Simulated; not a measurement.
**CHClGe (singlet): the correlation ladder at distance Ge2–Cl3 = 4.031 Å, cc-pVDZ**

How much of the correlation energy of CHClGe (singlet) does each wave-function method recover here?

Method: cc-pVDZ, core rule «outside noble gas», up to 20 orbitals frozen; program: unnamed code, Gaussian basis.

Plan: UHF; CCSD(T) on RHF; CCSD(T) on UHF; BCCD(T) on RHF; CISD; CCSDT(Q) on RHF; CASSCF and MRCISD+Q, 2 electrons in 2 orbitals; CASSCF and NEVPT2, 2 electrons in 2 orbitals; CASSCF and MRCISD+Q, 8 electrons in 8 orbitals; CASSCF and NEVPT2, 8 electrons in 8 orbitals.

32 further runs of the same task are left out: 30 that didn't finish, 2 set aside as unsound or not needed.

## (1) The geometry

The geometry derives from a PBE0/def2-TZVP stationary point (not a proven minimum). One bond is set to the value named and the two fragments are kept rigid. No spin-orbit coupling is included. The filled d shell of Ge may be among the frozen orbitals whatever the setting's name suggests; the logs give the count.

4 atoms, charge 0, spin multiplicity 1.

Atoms are counted from 1 here; the program's logs count them from 0.

Bond lengths: C1–Ge2 1.736 Å, C1–H4 1.087 Å. Angles: Ge2–C1–H4 133.7°.

As a file:

```mol
CHClGe
  3D, bonds by distance, orders not assigned

  4  2  0  0  0  0  0  0  0  0999 V2000
    0.0000   -0.6590    2.3704 C   0  0
    0.0000    0.3919    0.9887 Ge  0  0
    0.0000   -0.5659   -2.9268 Cl  0  0
    0.0000   -0.4888    3.4442 H   0  0
  1  2  8  0
  1  4  8  0
M  END
```

In the tables R marks a restricted determinant and U an unrestricted one; 'pair' is the active space of 2 electrons in 2 orbitals; 'frontier' is the active space of 8 electrons in 8 orbitals; energies count from the table's Hartree-Fock row.

## (2) UHF

in.yaml reads:

```yaml
crystal:
  periodic: [false, false, false]
  atoms:
    - {symbol: C, position_ang: [0.000000, -0.658969, 2.370410]}
    - {symbol: Ge, position_ang: [0.000000, 0.391930, 0.988743]}
    - {symbol: Cl, position_ang: [0.000000, -0.565888, -2.926809]}
    - {symbol: H, position_ang: [0.000000, -0.488809, 3.444226]}
basis:
  gaussian: {orbitals: cc-pVDZ}
magnetization: {spin_polarized: true, initial_magnetization: 0}
hamiltonian: {xc: hf}
output: {orbitals: {seedname: orbitals}}
```

Run with:

```
dft run in.yaml --threads 1 --pin off --events-out ev --progress --plain --max-ram 2393MiB
```

Standard output:

```text
Functional definition: HF
  name "HF"
  cite "Fock, Z. Phys. 61, 126 (1930) doi:10.1007/BF01340294"
  parent pbe
  exchange = exact_x
  correlation = 0
702 factors; integrals over basis functions are off by at most 7.0e-4 eV
mean field evaluation 1: about -70012.2699 eV, gradient 1.7e1 eV
mean field evaluation 2: about -70012.2738 eV, gradient 1.7e1 eV
mean field evaluation 4: about -70015.2206 eV, gradient 4.5e0 eV
mean field evaluation 8: about -70015.5212 eV, gradient 2.0e-1 eV
mean field evaluation 16: about -70015.5225 eV, gradient 7.0e-3 eV
mean field evaluation 32: about -70017.3085 eV, gradient 9.4e0 eV
mean field evaluation 64: about -70016.2021 eV, gradient 3.2e0 eV
mean field evaluation 96: about -70018.7686 eV, gradient 7.7e-2 eV
mean field evaluation 128: about -70018.7501 eV, gradient 1.1e-2 eV
mean field evaluation 160: about -70018.7545 eV, gradient 3.6e-2 eV
mean field evaluation 192: about -70018.2542 eV, gradient 1.0e0 eV
mean field evaluation 224: about -70018.7500 eV, gradient 1.1e-2 eV
mean field evaluation 256: about -70016.2031 eV, gradient 1.6e0 eV
mean field evaluation 288: about -70018.3373 eV, gradient 2.8e-1 eV
mean field evaluation 320: about -70018.4948 eV, gradient 6.4e-1 eV
mean field evaluation 352: about -70014.0725 eV, gradient 1.2e1 eV
mean field evaluation 384: about -70015.1946 eV, gradient 7.1e0 eV
mean field evaluation 416: about -70014.6171 eV, gradient 7.1e0 eV
mean field evaluation 448: about -70015.5208 eV, gradient 2.0e-1 eV
mean field -70018.76997669 eV, -2573.1423362166 hartree, gradient 7.1e-6 eV, S^2 1.555413; 9 other end points of the search recorded, 0 dependent functions left out
reference -70018.76997669 eV, -2573.1423362166 hartree; 28, 28 occupied and 36, 36 virtual orbitals, 702 factors
Total energy: -70018.76997669 eV, -2573.1423362166 hartree
```

Run time: 13 s. Hardware: 1 thread of Intel Xeon Platinum 8488C, shared host.

From the report: ⟨S²⟩ of the determinant 1.555 (pure singlet: 0.00). The determinant is far from a pure spin state, so its energy mixes those of several spin states (harmless only where they are near-degenerate, as at dissociation).

The unrestricted solution breaks the spin symmetry, so the restricted determinant is unstable here.

## (3) CCSD(T) on RHF

in.yaml: that of step 2 with these lines changed.

```diff
@@ -9,4 +9,3 @@
   gaussian: {orbitals: cc-pVDZ}
-magnetization: {spin_polarized: true, initial_magnetization: 0}
-hamiltonian: {xc: hf}
-output: {orbitals: {seedname: orbitals}}
+magnetization: {spin_polarized: false}
+correlation: {method: ccsd_t, electrons: outside_noble_gas}
```

The command is unchanged.

Standard output, cut to the lines that bear on the results:

```text
Functional definition: HF
  name "HF"
  cite "Fock, Z. Phys. 61, 126 (1930) doi:10.1007/BF01340294"
  parent pbe
[...]
702 factors; integrals over basis functions are off by at most 7.0e-4 eV
[...]
mean field -70015.52251128 eV, -2573.0229940638 hartree, gradient 4.8e-6 eV, S^2 0.000000; 12 other end points of the search recorded, 0 dependent functions left out; unrestricted orbitals would lower it
[...]
determinant -70015.52251128 eV, -2573.0229940638 hartree, with singles and doubles -70025.94275561 eV, -2573.4059309799 hartree
determinant -70014.99680380 eV, -2573.0036746704 hartree, with singles and doubles -70024.33605704 eV, -2573.3468858963 hartree
determinant -70014.82894183 eV, -2572.9975058569 hartree, with singles and doubles -70023.51257098 eV, -2573.3166233418 hartree
determinant -70014.82392699 eV, -2572.9973215646 hartree, with singles and doubles -70023.79922378 eV, -2573.3271576381 hartree
unrestricted determinant -70018.76997669 eV, -2573.1423362165 hartree, S^2 1.5554
20 core orbitals not correlated: weight in the atoms' cores, before any rotation towards them, 0.999 or more for the frozen orbitals, at most 0.001 for the correlated occupied ones
reference -70015.52251128 eV, -2573.0229940638 hartree; 8, 8 occupied and 36, 36 virtual orbitals, 702 factors
second order -9.28281695 eV of doubles, -0.00000000 eV of singles
cycle   1  -9.49759204 eV  change   -8.9e-1 eV  update   2.7e-1
[...]
cycle 151  -11.11804746 eV  change    1.3e-6 eV  update   7.5e-6
perturbative correction -3.05683567 eV, -0.1123366388 hartree
WARN: the results are in doubt because among natural orbitals full CI differs from the method by +1.171 eV
Total energy: -70029.69739440 eV, -2573.5439114105 hartree
In doubt: among natural orbitals full CI differs from the method by +1.171 eV
```

Wall time 29 s (1 thread of Intel Xeon Platinum 8488C, shared host).

From the report: correlation -14.1749 eV; T1 0.152; largest double amplitude 0.71. The program marks this result as in doubt; its last lines say why.

## (4) CCSD(T) on UHF

in.yaml: that of step 3 with these lines changed.

```diff
@@ -9,3 +9,3 @@
   gaussian: {orbitals: cc-pVDZ}
-magnetization: {spin_polarized: false}
+magnetization: {spin_polarized: true, initial_magnetization: 0}
 correlation: {method: ccsd_t, electrons: outside_noble_gas}
```

Same command.

Standard output, cut to the lines that bear on the results:

```text
Functional definition: HF
  name "HF"
  cite "Fock, Z. Phys. 61, 126 (1930) doi:10.1007/BF01340294"
  parent pbe
[...]
702 factors; integrals over basis functions are off by at most 7.0e-4 eV
[...]
mean field -70018.76997669 eV, -2573.1423362166 hartree, gradient 1.5e-6 eV, S^2 1.555413; 41 other end points of the search recorded, 0 dependent functions left out
determinant -70018.76997669 eV, -2573.1423362166 hartree, with singles and doubles -70027.63890711 eV, -2573.4682633977 hartree
determinant -70018.74996990 eV, -2573.1416009806 hartree, with singles and doubles -70027.62583002 eV, -2573.4677828236 hartree
determinant -70018.73649508 eV, -2573.1411057899 hartree, with singles and doubles -70027.61594543 eV, -2573.4674195718 hartree
determinant -70018.58932904 eV, -2573.1356975377 hartree, with singles and doubles -70027.50089617 eV, -2573.4631915895 hartree
[...]
determinant -70018.27591600 eV, -2573.1241798209 hartree, with singles and doubles -70027.47924029 eV, -2573.4623957503 hartree
determinant -70018.27554727 eV, -2573.1241662703 hartree, with singles and doubles -70027.48446651 eV, -2573.4625878105 hartree
determinant -70018.27017347 eV, -2573.1239687867 hartree, with singles and doubles -70027.47551676 eV, -2573.4622589133 hartree
determinant -70018.27005722 eV, -2573.1239645147 hartree, with singles and doubles -70027.47906263 eV, -2573.4623892217 hartree
20 core orbitals not correlated: weight in the atoms' cores, before any rotation towards them, 0.999 or more for the frozen orbitals, at most 0.002 for the correlated occupied ones
reference -70018.76997669 eV, -2573.1423362166 hartree; 8, 8 occupied and 36, 36 virtual orbitals, 702 factors
second order -7.20774574 eV of doubles, -0.00000000 eV of singles
cycle   1  -8.89149069 eV  change    2.7e-6 eV  update   3.5e-6
perturbative correction -0.27505057 eV, -0.0101079220 hartree
Total energy: -70027.93651795 eV, -2573.4792003946 hartree
```

Run time: 2.1 min. Hardware: 1 thread of Intel Xeon Platinum 8488C, shared host.

From the report: ⟨S²⟩ of the determinant 1.555 (pure singlet: 0.00); correlation -9.1665 eV; T1 0.064; largest double amplitude 0.16. The determinant is far from a pure spin state, so its energy mixes those of several spin states (harmless only where they are near-degenerate, as at dissociation).

## (5) BCCD(T) on RHF

in.yaml: that of step 4 with these lines changed.

```diff
@@ -9,3 +9,3 @@
   gaussian: {orbitals: cc-pVDZ}
-magnetization: {spin_polarized: true, initial_magnetization: 0}
-correlation: {method: ccsd_t, electrons: outside_noble_gas}
+magnetization: {spin_polarized: false}
+correlation: {method: bccd_t, electrons: outside_noble_gas}
```

Same command.

Standard output, cut to the lines that bear on the results:

```text
Functional definition: HF
  name "HF"
  cite "Fock, Z. Phys. 61, 126 (1930) doi:10.1007/BF01340294"
  parent pbe
[...]
702 factors; integrals over basis functions are off by at most 7.0e-4 eV
[...]
mean field -70015.52251128 eV, -2573.0229940638 hartree, gradient 4.8e-6 eV, S^2 0.000000; 12 other end points of the search recorded, 0 dependent functions left out; unrestricted orbitals would lower it
[...]
determinant -70015.52251128 eV, -2573.0229940638 hartree, with singles and doubles -70025.94275561 eV, -2573.4059309799 hartree
determinant -70014.99680380 eV, -2573.0036746704 hartree, with singles and doubles -70024.33605704 eV, -2573.3468858963 hartree
determinant -70014.82894183 eV, -2572.9975058569 hartree, with singles and doubles -70023.51257098 eV, -2573.3166233418 hartree
determinant -70014.82392699 eV, -2572.9973215646 hartree, with singles and doubles -70023.79922378 eV, -2573.3271576381 hartree
unrestricted determinant -70018.76997669 eV, -2573.1423362165 hartree, S^2 1.5554
20 core orbitals not correlated: weight in the atoms' cores, before any rotation towards them, 0.999 or more for the frozen orbitals, at most 0.001 for the correlated occupied ones
reference -70015.52251128 eV, -2573.0229940638 hartree; 8, 8 occupied and 36, 36 virtual orbitals, 702 factors
second order -9.28281695 eV of doubles, -0.00000000 eV of singles
cycle   1  -9.56294018 eV  change   -9.6e-1 eV  update   2.7e-1
[...]
cycle  50  -11.14757248 eV  change   -1.4e-5 eV  update   3.7e-6
perturbative correction -1.40780104 eV, -0.0517357340 hartree
WARN: these amplitudes may be one of several solutions (largest doubles amplitude 0.54, level shift 2.56 eV)
Total energy: -70028.07788479 eV, -2573.4843955301 hartree
```

Run time: 28 s. Hardware: 1 thread of Intel Xeon Platinum 8488C, shared host.

From the report: correlation -12.5554 eV; largest double amplitude 0.54. The report flags that the cluster equations may have other roots.

## (6) CISD

in.yaml: that of step 5 with these lines changed.

```diff
@@ -9,3 +9,2 @@
   gaussian: {orbitals: cc-pVDZ}
-magnetization: {spin_polarized: false}
-correlation: {method: bccd_t, electrons: outside_noble_gas}
+correlation: {active_space: {ras: {orbitals: [8, 0, 36], electrons: 16, max_holes: 2, max_particles: 2}, fixed_orbitals: true}}
```

Launched as before.

Standard output, cut to the lines that bear on the results:

```text
Functional definition: HF
  name "HF"
  cite "Fock, Z. Phys. 61, 126 (1930) doi:10.1007/BF01340294"
  parent pbe
[...]
702 factors; integrals over basis functions are off by at most 7.0e-4 eV
[...]
mean field -70015.52251128 eV, -2573.0229940638 hartree, gradient 4.8e-6 eV, S^2 0.000000; 11 other end points of the search recorded, 0 dependent functions left out
reference -70015.52251128 eV, -2573.0229940638 hartree; 28, 28 occupied and 36, 36 virtual orbitals, 702 factors
state -70024.46917878 eV, -2573.3517780304 hartree
Total energy: -70024.46917878 eV, -2573.3517780304 hartree
```

Wall time 6.5 s (1 thread of Intel Xeon Platinum 8488C, shared host).

From the report: 61,345 determinants.

(Continued in part 2 of 2.)
